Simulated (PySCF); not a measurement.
**Me2SiClSBu: NMR shifts in solvents**

Aim: compute the NMR shifts of Me2SiClSBu (`CCCCS[Si](C)(C)Cl`), and see what a dielectric continuum does where one was used.

Computed with PySCF 2.14.0, with density-fitted response routines of our own, on a single molecule, in the gas phase or a continuum. Atoms are numbered from 0 throughout.

**Experimental background.**

U. Herzog, Habilitationsschrift, TU Bergakademie Freiberg, 2002/2003 reports, for a solution: ²⁹Si shift of Si5 against TMS 31.5 ppm.

The runs below are set against these values where they give the same quantity.

## (1) Starting geometry

24 atoms, charge 0, multiplicity 1; geometry from: GFN2-xTB.

Bonds of the start (Å): C0–C1 1.52, C1–C2 1.53, C2–C3 1.52, C3–S4 1.83, S4–Si5 2.17, Si5–C6 1.90, Si5–C7 1.90, Si5–Cl8 2.04, C0–H9 1.09, C0–H10 1.09, C0–H11 1.09, C1–H12 1.09, C1–H13 1.09, C2–H14 1.09, C2–H15 1.09, C3–H16 1.09, C3–H17 1.09, C6–H18 1.09, C6–H19 1.09, C6–H20 1.09, C7–H21 1.09, C7–H22 1.09, C7–H23 1.09.

## (2) Relaxing the molecule at PBE0-D3(BJ)/def2-SVP

The job: settings as JSON, then the geometry in Å.

```
{"job": {"xc": "PBE0", "basis": "def2-SVP", "d3": "d3bj", "grid": 1, "kind": "geom"}, "charge": 0, "multiplicity": 1}
C     -3.465764    -0.256656    -0.482199
C     -2.186473     0.565896    -0.385724
C     -1.361958     0.238883     0.858622
C     -0.715138    -1.136638     0.824947
S      0.399247    -1.395302    -0.603762
Si     2.073960    -0.092220    -0.169357
C      3.618046    -0.947096    -0.864514
C      1.815207     1.637015    -0.925326
Cl     2.270400     0.115230     1.853823
H     -4.048706     0.056566    -1.345074
H     -4.074875    -0.124683     0.410146
H     -3.239982    -1.313745    -0.594306
H     -1.575575     0.389477    -1.273368
H     -2.444699     1.627353    -0.361910
H     -2.004001     0.283589     1.742881
H     -0.578725     0.990724     0.982051
H     -0.131792    -1.307663     1.728663
H     -1.460912    -1.923501     0.730941
H      3.795895    -1.902730    -0.379504
H      4.500272    -0.330824    -0.721820
H      3.507799    -1.134735    -1.927597
H      0.920457     2.122506    -0.544545
H      1.716552     1.573282    -2.004791
H      2.659030     2.285036    -0.707253
```

Standard output:

```text
step   0  E = -1384.45883869  max force = 0.027393
step   1  E = -1384.46341355  max force = 0.004751
step   2  E = -1384.46370058  max force = 0.003295
step   3  E = -1384.46386112  max force = 0.000638
step   4  E = -1384.46389643  max force = 0.001678
step   5  E = -1384.46393627  max force = 0.002019
step   6  E = -1384.46397735  max force = 0.001098
step   7  E = -1384.46400442  max force = 0.000296
step   8  E = -1384.46401592  max force = 0.000430
optimisation converged
```

It took 4.3 min on 1 thread, shared host.

Along the way:

```
step  energy from step 0 (eV)  largest force component (eV/Å)
   0                   0.0000                          1.4086
   1                  -0.1245                          0.2443
   2                  -0.1323                          0.1694
   3                  -0.1367                          0.0328
   4                  -0.1376                          0.0863
   5                  -0.1387                          0.1038
   6                  -0.1398                          0.0565
   7                  -0.1406                          0.0152
   8                  -0.1409                          0.0221
```

Distances of close pairs at the start and the end, largest changes first:

```
   bond  before (Å)  after (Å)  change (Å)
Si5–Cl8       2.043      2.093      +0.050
 Si5–C7       1.905      1.868      -0.037
 Si5–C6       1.897      1.863      -0.034
 S4–Si5       2.166      2.140      -0.026
 C6–H20       1.085      1.102      +0.017
 C7–H22       1.086      1.102      +0.016
 C7–H23       1.086      1.101      +0.015
 C6–H19       1.086      1.101      +0.015
```

The end geometry stands in the next job.

```
                         at the end point                value
  point group (found at 0.08 Å tolerance)                   C1
rotational constants (GHz, main isotopes)  1.463, 0.581, 0.551
                        dipole moment (D)                 1.42
```

## (3) NMR shieldings: PBE0/pcSseg-1 in chloroform

The job: settings as JSON, then the geometry in Å.

```
{"job": {"kind": "nmr", "xc": "PBE0", "basis": "pcSseg-1", "solvent": "chloroform", "pop": true}, "charge": 0, "multiplicity": 1}
C     -3.190487    -0.315216    -0.667942
C     -2.062209     0.638060    -0.307494
C     -1.339755     0.289373     0.988423
C     -0.711520    -1.094528     1.043994
S      0.382568    -1.543117    -0.357562
Si     1.988027    -0.136434    -0.202386
C      3.450073    -0.919033    -1.051757
C      1.623307     1.556113    -0.903398
Cl     2.419608     0.133650     1.828101
H     -3.720243     0.018507    -1.572854
H     -3.932652    -0.388690     0.144059
H     -2.812170    -1.329424    -0.870617
H     -1.328960     0.658690    -1.131208
H     -2.455721     1.664622    -0.218825
H     -2.047759     0.354971     1.834809
H     -0.561379     1.041994     1.197923
H     -0.132246    -1.217227     1.970521
H     -1.478423    -1.883462     1.029471
H      3.710918    -1.876105    -0.577594
H      4.325173    -0.252511    -1.010008
H      3.211785    -1.110414    -2.110406
H      0.766757     2.033521    -0.407568
H      1.395672     1.470333    -1.977702
H      2.501795     2.209318    -0.782155
```

Method: GIAO PBE0/pcSseg-1 NMR shielding, non-relativistic, IEF-PCM chloroform.

Standard output:

```text
coarse grid: 20688 points
cycle   1  E = -1384.7582422037  dE =  5.490e-01  |g| = 5.430e-01  |ddm| = 4.258e+00
cycle   2  E = -1384.7534515058  dE =  4.791e-03  |g| = 5.738e-01  |ddm| = 1.005e+00
cycle   3  E = -1384.8360965066  dE = -8.265e-02  |g| = 4.032e-02  |ddm| = 5.184e-01
cycle   4  E = -1384.8364447989  dE = -3.483e-04  |g| = 2.016e-02  |ddm| = 7.185e-02
cycle   5  E = -1384.8365368347  dE = -9.204e-05  |g| = 4.193e-03  |ddm| = 2.414e-02
cycle   6  E = -1384.8365403753  dE = -3.541e-06  |g| = 1.849e-03  |ddm| = 5.162e-03
final grid: 183248 points
cycle   7  E = -1384.8916649290  dE = -6.746e-05  |g| = 1.071e-02  |ddm| = 4.010e-02
cycle   8  E = -1384.8916536759  dE =  1.125e-05  |g| = 1.250e-02  |ddm| = 1.994e-02
cycle   9  E = -1384.8916935455  dE = -3.987e-05  |g| = 6.765e-04  |ddm| = 1.122e-02
cycle  10  E = -1384.8916936282  dE = -8.272e-08  |g| = 2.725e-04  |ddm| = 1.022e-03
cycle  11  E = -1384.8916936464  dE = -1.811e-08  |g| = 6.463e-05  |ddm| = 3.000e-04
cycle  12  E = -1384.8916936473  dE = -9.750e-10  |g| = 1.743e-05  |ddm| = 7.358e-05
converged SCF energy = -1384.8916936473

GIAO shielding tensors (ppm)
atom      isotropic    diamagn.    paramagn.     s11        s22        s33       span
  0 C      172.671     246.364     -73.693    158.842    172.424    186.748     27.906
  1 C      165.137     248.932     -83.795    155.985    165.257    174.171     18.186
  2 C      153.644     251.007     -97.363    142.941    156.591    161.400     18.459
  3 C      153.385     252.469     -99.084    127.005    154.999    178.151     51.146
  4 S      639.578    1061.753    -422.175    547.396    599.633    771.704    224.308
  5 Si     300.732     880.143    -579.411    284.153    290.777    327.267     43.114
  6 C      179.689     254.665     -74.976    172.983    174.288    191.796     18.813
  7 C      174.502     257.900     -83.399    163.244    172.740    187.521     24.277
  8 Cl     923.182    1150.778    -227.596    834.697    924.266   1010.584    175.887
  9 H       30.204      27.574       2.630     25.422     27.082     38.108     12.687
 10 H       30.730      28.309       2.421     26.243     27.949     37.996     11.753
 11 H       30.180      30.861      -0.681     24.524     31.444     34.573     10.048
 12 H       29.529      34.102      -4.573     24.425     29.655     34.508     10.082
 13 H       30.019      31.183      -1.165     24.297     28.852     36.907     12.610
 14 H       29.848      31.896      -2.048     24.800     27.745     36.999     12.199
 15 H       29.679      34.541      -4.861     24.862     29.763     34.413      9.551
 16 H       28.236      32.727      -4.491     22.745     27.895     34.069     11.324
 17 H       28.506      32.496      -3.991     22.925     26.806     35.787     12.862
 18 H       30.634      28.636       1.998     26.080     28.616     37.206     11.126
 19 H       30.633      27.047       3.587     26.086     27.892     37.922     11.836
 20 H       30.722      29.738       0.984     26.063     28.616     37.486     11.423
 21 H       30.504      34.354      -3.849     25.750     30.359     35.404      9.653
 22 H       30.759      32.005      -1.246     27.124     28.017     37.135     10.012
 23 H       30.533      29.302       1.231     26.090     27.869     37.640     11.550
```

It took 59 s on 1 thread, shared host.

The references, computed at this level on geometries of the same kind, shield at (ppm): ¹H TMS 31.25, ¹³C TMS 185.2, ²⁹Si TMS 351.9, ³³S CS2 495. Their shielding less the atom's gives the shift. The references are single molecules in the same continuum. Atoms listed in one row are averaged.

```
                       atoms                               environment  σ (ppm)  δ (ppm)  measured
                          C3                       sp3 CH2 bonded to S    153.4     31.8         –
                          C2                                   sp3 CH2    153.6     31.5         –
                          C1                                   sp3 CH2    165.1     20.0         –
                          C0                             methyl carbon    172.7     12.5         –
                      C6, C7                methyl carbon bonded to Si    177.1      8.1         –
                    H16, H17        hydrogen on an sp3 CH2 bonded to S    28.37     2.88         –
                    H14, H15                    hydrogen on an sp3 CH2    29.76     1.48         –
                    H12, H13                    hydrogen on an sp3 CH2    29.77     1.47         –
                H9, H10, H11               hydrogen on a methyl carbon    30.37     0.88         –
H18, H19, H20, H21, H22, H23  hydrogen on a methyl carbon bonded to Si    30.63     0.62         –
                          S4                    sulfur bonded to C, Si      640     -144         –
                         Si5              silicon bonded to 2 C, Cl, S    300.7     51.1      31.5
                         Cl8                     chlorine bonded to Si      923        –         –
```

Sources of the measured values: solution; U. Herzog, Habilitationsschrift, TU Bergakademie Freiberg, 2002/2003, against TMS.

The run also stored atomic charges by several schemes (e):

```
 atoms  Mulliken    IAO  Hirshfeld  ESP fit
    C0     -0.30  -0.41      -0.12    -0.59
    C1     -0.27  -0.25      -0.07     0.30
    C2     -0.26  -0.25      -0.07    -0.08
    C3     -0.33  -0.32      -0.06    -0.28
    S4     -0.31  -0.22      -0.10    -0.37
   Si5      0.85   1.01       0.38     0.79
C6, C7     -0.62  -0.73      -0.21    -0.75
   Cl8     -0.38  -0.36      -0.15    -0.27
```

Mayer bond orders: C0–C1 1.05, C1–C2 1.04, C2–C3 1.02, C3–S4 0.98, S4–Si5 1.00, Si5–C6 1.01, Si5–C7 0.99, Si5–Cl8 0.90.

## (4) Shielding tensors: PBE0/pcSseg-1 in methanol

Settings changed since step 3:

```diff
@@ -1,2 +1,2 @@
-{"job": {"kind": "nmr", "xc": "PBE0", "basis": "pcSseg-1", "solvent": "chloroform", "pop": true}, "charge": 0, "multiplicity": 1}
+{"job": {"kind": "nmr", "xc": "PBE0", "basis": "pcSseg-1", "solvent": "methanol", "pop": false}, "charge": 0, "multiplicity": 1}
 C     -3.190487    -0.315216    -0.667942
```

Method: GIAO PBE0/pcSseg-1 NMR shielding, non-relativistic, IEF-PCM methanol.

Standard output:

```text
coarse grid: 20688 points
cycle   1  E = -1384.7606994357  dE =  5.466e-01  |g| = 5.415e-01  |ddm| = 4.258e+00
cycle   2  E = -1384.7566008148  dE =  4.099e-03  |g| = 5.693e-01  |ddm| = 9.956e-01
cycle   3  E = -1384.8379719229  dE = -8.137e-02  |g| = 3.859e-02  |ddm| = 5.090e-01
cycle   4  E = -1384.8382879887  dE = -3.161e-04  |g| = 1.975e-02  |ddm| = 6.833e-02
cycle   5  E = -1384.8383748389  dE = -8.685e-05  |g| = 3.899e-03  |ddm| = 2.314e-02
cycle   6  E = -1384.8383778451  dE = -3.006e-06  |g| = 1.731e-03  |ddm| = 4.906e-03
final grid: 183248 points
cycle   7  E = -1384.8934942573  dE = -6.772e-05  |g| = 1.062e-02  |ddm| = 4.000e-02
cycle   8  E = -1384.8934836536  dE =  1.060e-05  |g| = 1.233e-02  |ddm| = 1.957e-02
cycle   9  E = -1384.8935223742  dE = -3.872e-05  |g| = 6.632e-04  |ddm| = 1.090e-02
cycle  10  E = -1384.8935224515  dE = -7.732e-08  |g| = 2.703e-04  |ddm| = 9.578e-04
cycle  11  E = -1384.8935224694  dE = -1.790e-08  |g| = 6.291e-05  |ddm| = 2.886e-04
cycle  12  E = -1384.8935224703  dE = -9.213e-10  |g| = 1.653e-05  |ddm| = 7.230e-05
converged SCF energy = -1384.8935224703

GIAO shielding tensors (ppm)
atom      isotropic    diamagn.    paramagn.     s11        s22        s33       span
  0 C      172.873     246.505     -73.632    159.141    172.541    186.936     27.796
  1 C      165.200     248.950     -83.750    156.064    165.308    174.229     18.166
  2 C      153.855     251.032     -97.177    143.158    156.866    161.541     18.383
  3 C      153.394     252.599     -99.205    126.717    155.164    178.300     51.584
  4 S      642.358    1061.869    -419.511    549.605    602.401    775.068    225.463
  5 Si     299.889     880.131    -580.242    283.814    288.960    326.893     43.079
  6 C      179.775     254.722     -74.947    172.944    174.330    192.052     19.107
  7 C      174.684     257.987     -83.304    163.241    172.960    187.851     24.610
  8 Cl     925.092    1150.839    -225.747    837.294    925.683   1012.298    175.004
  9 H       30.209      27.595       2.614     25.424     27.083     38.120     12.695
 10 H       30.693      28.291       2.402     26.192     27.911     37.976     11.784
 11 H       30.205      30.919      -0.715     24.537     31.481     34.596     10.059
 12 H       29.559      34.143      -4.584     24.454     29.695     34.527     10.073
 13 H       29.975      31.155      -1.180     24.241     28.796     36.889     12.649
 14 H       29.800      31.835      -2.035     24.733     27.687     36.980     12.247
 15 H       29.656      34.513      -4.857     24.818     29.751     34.400      9.583
 16 H       28.246      32.760      -4.514     22.741     27.906     34.091     11.350
 17 H       28.435      32.446      -4.011     22.845     26.720     35.739     12.894
 18 H       30.672      28.643       2.029     26.123     28.650     37.243     11.120
 19 H       30.563      26.976       3.587     25.986     27.813     37.891     11.904
 20 H       30.650      29.673       0.977     25.972     28.530     37.449     11.477
 21 H       30.466      34.315      -3.848     25.690     30.313     35.396      9.706
 22 H       30.694      31.935      -1.241     27.038     27.922     37.122     10.084
 23 H       30.479      29.228       1.252     26.008     27.805     37.626     11.618
```

It took 59 s on 1 thread, shared host.

This run: δ C3 32.1, C2 31.6, C1 20.3, C0 12.6, H16 2.90, H14 1.51 ppm (means over like atoms).

## (5) Nuclear shieldings: PBE0/pcSseg-1 in water

Settings changed since step 4:

```diff
@@ -1,2 +1,2 @@
-{"job": {"kind": "nmr", "xc": "PBE0", "basis": "pcSseg-1", "solvent": "methanol", "pop": false}, "charge": 0, "multiplicity": 1}
+{"job": {"kind": "nmr", "xc": "PBE0", "basis": "pcSseg-1", "solvent": "water", "pop": false}, "charge": 0, "multiplicity": 1}
 C     -3.190487    -0.315216    -0.667942
```

With the program's defaults for keys left out, this is: GIAO PBE0/pcSseg-1 NMR shielding, non-relativistic, IEF-PCM water.

Standard output:

```text
coarse grid: 20688 points
cycle   1  E = -1384.7609680028  dE =  5.464e-01  |g| = 5.413e-01  |ddm| = 4.258e+00
cycle   2  E = -1384.7569525164  dE =  4.015e-03  |g| = 5.688e-01  |ddm| = 9.948e-01
cycle   3  E = -1384.8381838393  dE = -8.123e-02  |g| = 3.841e-02  |ddm| = 5.079e-01
cycle   4  E = -1384.8384966424  dE = -3.128e-04  |g| = 1.971e-02  |ddm| = 6.801e-02
cycle   5  E = -1384.8385830409  dE = -8.640e-05  |g| = 3.868e-03  |ddm| = 2.305e-02
cycle   6  E = -1384.8385859948  dE = -2.954e-06  |g| = 1.718e-03  |ddm| = 4.888e-03
final grid: 183248 points
cycle   7  E = -1384.8937014371  dE = -6.775e-05  |g| = 1.061e-02  |ddm| = 3.999e-02
cycle   8  E = -1384.8936908974  dE =  1.054e-05  |g| = 1.232e-02  |ddm| = 1.954e-02
cycle   9  E = -1384.8937295131  dE = -3.862e-05  |g| = 6.618e-04  |ddm| = 1.087e-02
cycle  10  E = -1384.8937295899  dE = -7.679e-08  |g| = 2.700e-04  |ddm| = 9.518e-04
cycle  11  E = -1384.8937296077  dE = -1.788e-08  |g| = 6.278e-05  |ddm| = 2.875e-04
cycle  12  E = -1384.8937296087  dE = -9.209e-10  |g| = 1.646e-05  |ddm| = 7.237e-05
converged SCF energy = -1384.8937296087

GIAO shielding tensors (ppm)
atom      isotropic    diamagn.    paramagn.     s11        s22        s33       span
  0 C      172.896     246.521     -73.625    159.177    172.554    186.958     27.781
  1 C      165.207     248.952     -83.745    156.073    165.313    174.235     18.162
  2 C      153.880     251.034     -97.154    143.184    156.899    161.558     18.375
  3 C      153.394     252.614     -99.220    126.683    155.181    178.317     51.634
  4 S      642.686    1061.882    -419.196    549.859    602.740    775.458    225.599
  5 Si     299.796     880.130    -580.334    283.773    288.754    326.861     43.088
  6 C      179.784     254.729     -74.945    172.938    174.334    192.080     19.141
  7 C      174.704     257.997     -83.293    163.240    172.985    187.889     24.649
  8 Cl     925.292    1150.846    -225.553    837.572    925.828   1012.478    174.906
  9 H       30.210      27.597       2.612     25.425     27.083     38.121     12.696
 10 H       30.688      28.288       2.400     26.186     27.906     37.973     11.787
 11 H       30.208      30.926      -0.719     24.539     31.485     34.599     10.060
 12 H       29.563      34.148      -4.586     24.458     29.700     34.530     10.072
 13 H       29.970      31.151      -1.181     24.234     28.789     36.887     12.653
 14 H       29.794      31.828      -2.034     24.725     27.680     36.977     12.253
 15 H       29.653      34.509      -4.856     24.812     29.749     34.399      9.586
 16 H       28.248      32.764      -4.516     22.741     27.908     34.094     11.353
 17 H       28.427      32.440      -4.013     22.836     26.710     35.734     12.897
 18 H       30.678      28.645       2.033     26.129     28.655     37.248     11.118
 19 H       30.555      26.968       3.586     25.974     27.803     37.887     11.912
 20 H       30.642      29.666       0.976     25.962     28.520     37.445     11.483
 21 H       30.462      34.310      -3.848     25.683     30.307     35.395      9.713
 22 H       30.687      31.927      -1.241     27.028     27.911     37.121     10.092
 23 H       30.473      29.219       1.254     25.998     27.797     37.624     11.626
```

It took 58 s on 1 thread, shared host.

Key values: δ C3 32.1, C2 31.6, C1 20.3, C0 12.6, H16 2.90, H14 1.52 ppm (means over like atoms).

## (6) Nuclear shieldings: WP04/pcSseg-1 in chloroform

Settings changed since step 5:

```diff
@@ -1,2 +1,2 @@
-{"job": {"kind": "nmr", "xc": "PBE0", "basis": "pcSseg-1", "solvent": "water", "pop": false}, "charge": 0, "multiplicity": 1}
+{"job": {"kind": "nmr", "xc": "WP04", "basis": "pcSseg-1", "solvent": "chloroform", "pop": false}, "charge": 0, "multiplicity": 1}
 C     -3.190487    -0.315216    -0.667942
```

With the program's defaults for keys left out, this is: GIAO WP04/pcSseg-1 NMR shielding, non-relativistic, IEF-PCM chloroform.

Standard output:

```text
coarse grid: 20688 points
cycle   1  E = -1402.9916423097  dE =  4.021e-01  |g| = 9.378e-01  |ddm| = 4.394e+00
cycle   2  E = -1402.9084473278  dE =  8.319e-02  |g| = 1.075e+00  |ddm| = 1.783e+00
cycle   3  E = -1403.2029777145  dE = -2.945e-01  |g| = 1.076e-01  |ddm| = 1.002e+00
cycle   4  E = -1403.2054376131  dE = -2.460e-03  |g| = 3.265e-02  |ddm| = 1.482e-01
cycle   5  E = -1403.2056688347  dE = -2.312e-04  |g| = 1.202e-02  |ddm| = 3.928e-02
cycle   6  E = -1403.2057028209  dE = -3.399e-05  |g| = 3.039e-03  |ddm| = 1.198e-02
cycle   7  E = -1403.2057049561  dE = -2.135e-06  |g| = 4.428e-04  |ddm| = 2.960e-03
final grid: 183248 points
cycle   8  E = -1403.2784064166  dE = -9.866e-05  |g| = 1.130e-02  |ddm| = 4.798e-02
cycle   9  E = -1403.2783784693  dE =  2.795e-05  |g| = 1.531e-02  |ddm| = 2.122e-02
cycle  10  E = -1403.2784391820  dE = -6.071e-05  |g| = 9.888e-04  |ddm| = 1.306e-02
cycle  11  E = -1403.2784393780  dE = -1.960e-07  |g| = 4.351e-04  |ddm| = 1.488e-03
cycle  12  E = -1403.2784394242  dE = -4.614e-08  |g| = 8.822e-05  |ddm| = 4.168e-04
cycle  13  E = -1403.2784394259  dE = -1.713e-09  |g| = 2.593e-05  |ddm| = 1.058e-04
cycle  14  E = -1403.2784394260  dE = -1.560e-10  |g| = 5.385e-06  |ddm| = 3.321e-05
converged SCF energy = -1403.2784394260

GIAO shielding tensors (ppm)
atom      isotropic    diamagn.    paramagn.     s11        s22        s33       span
  0 C      158.408     246.900     -88.492    146.065    156.871    172.287     26.222
  1 C      149.970     251.326    -101.356    140.722    149.675    159.514     18.792
  2 C      139.862     253.722    -113.861    129.385    141.954    148.245     18.859
  3 C      137.263     254.994    -117.731    110.994    138.425    162.369     51.375
  4 S      580.943    1067.371    -486.428    483.457    529.617    729.753    246.296
  5 Si     288.109     884.112    -596.003    268.906    282.653    312.766     43.859
  6 C      167.796     254.474     -86.679    161.635    162.805    178.947     17.312
  7 C      163.065     259.155     -96.091    153.156    160.708    175.330     22.175
  8 Cl     918.371    1155.681    -237.311    824.739    903.874   1026.499    201.761
  9 H       30.557      27.418       3.139     26.290     27.619     37.762     11.472
 10 H       30.949      28.062       2.887     26.862     28.448     37.538     10.676
 11 H       30.496      32.406      -1.910     25.315     31.730     34.442      9.128
 12 H       29.909      37.181      -7.272     25.201     30.222     34.305      9.104
 13 H       30.364      31.458      -1.095     25.218     29.286     36.586     11.368
 14 H       30.152      31.979      -1.827     25.546     28.269     36.641     11.095
 15 H       30.043      37.214      -7.171     25.582     30.326     34.221      8.640
 16 H       28.640      33.879      -5.239     23.602     28.403     33.916     10.314
 17 H       28.987      33.259      -4.272     23.825     27.459     35.678     11.854
 18 H       30.927      28.825       2.101     26.744     29.124     36.912     10.168
 19 H       30.941      26.646       4.294     26.758     28.440     37.624     10.866
 20 H       31.042      30.386       0.656     26.759     29.111     37.257     10.498
 21 H       30.806      36.682      -5.876     26.490     30.706     35.223      8.732
 22 H       31.029      33.292      -2.263     27.663     28.529     36.896      9.234
 23 H       30.839      29.406       1.433     26.744     28.422     37.351     10.607
```

Wall time 61 s (1 thread, shared host).

This run: δ C3 35.9, C2 33.3, C1 23.1, C0 14.7, H16 2.73, H14 1.45 ppm (means over like atoms).

(Part 1 of 2 ends here.)
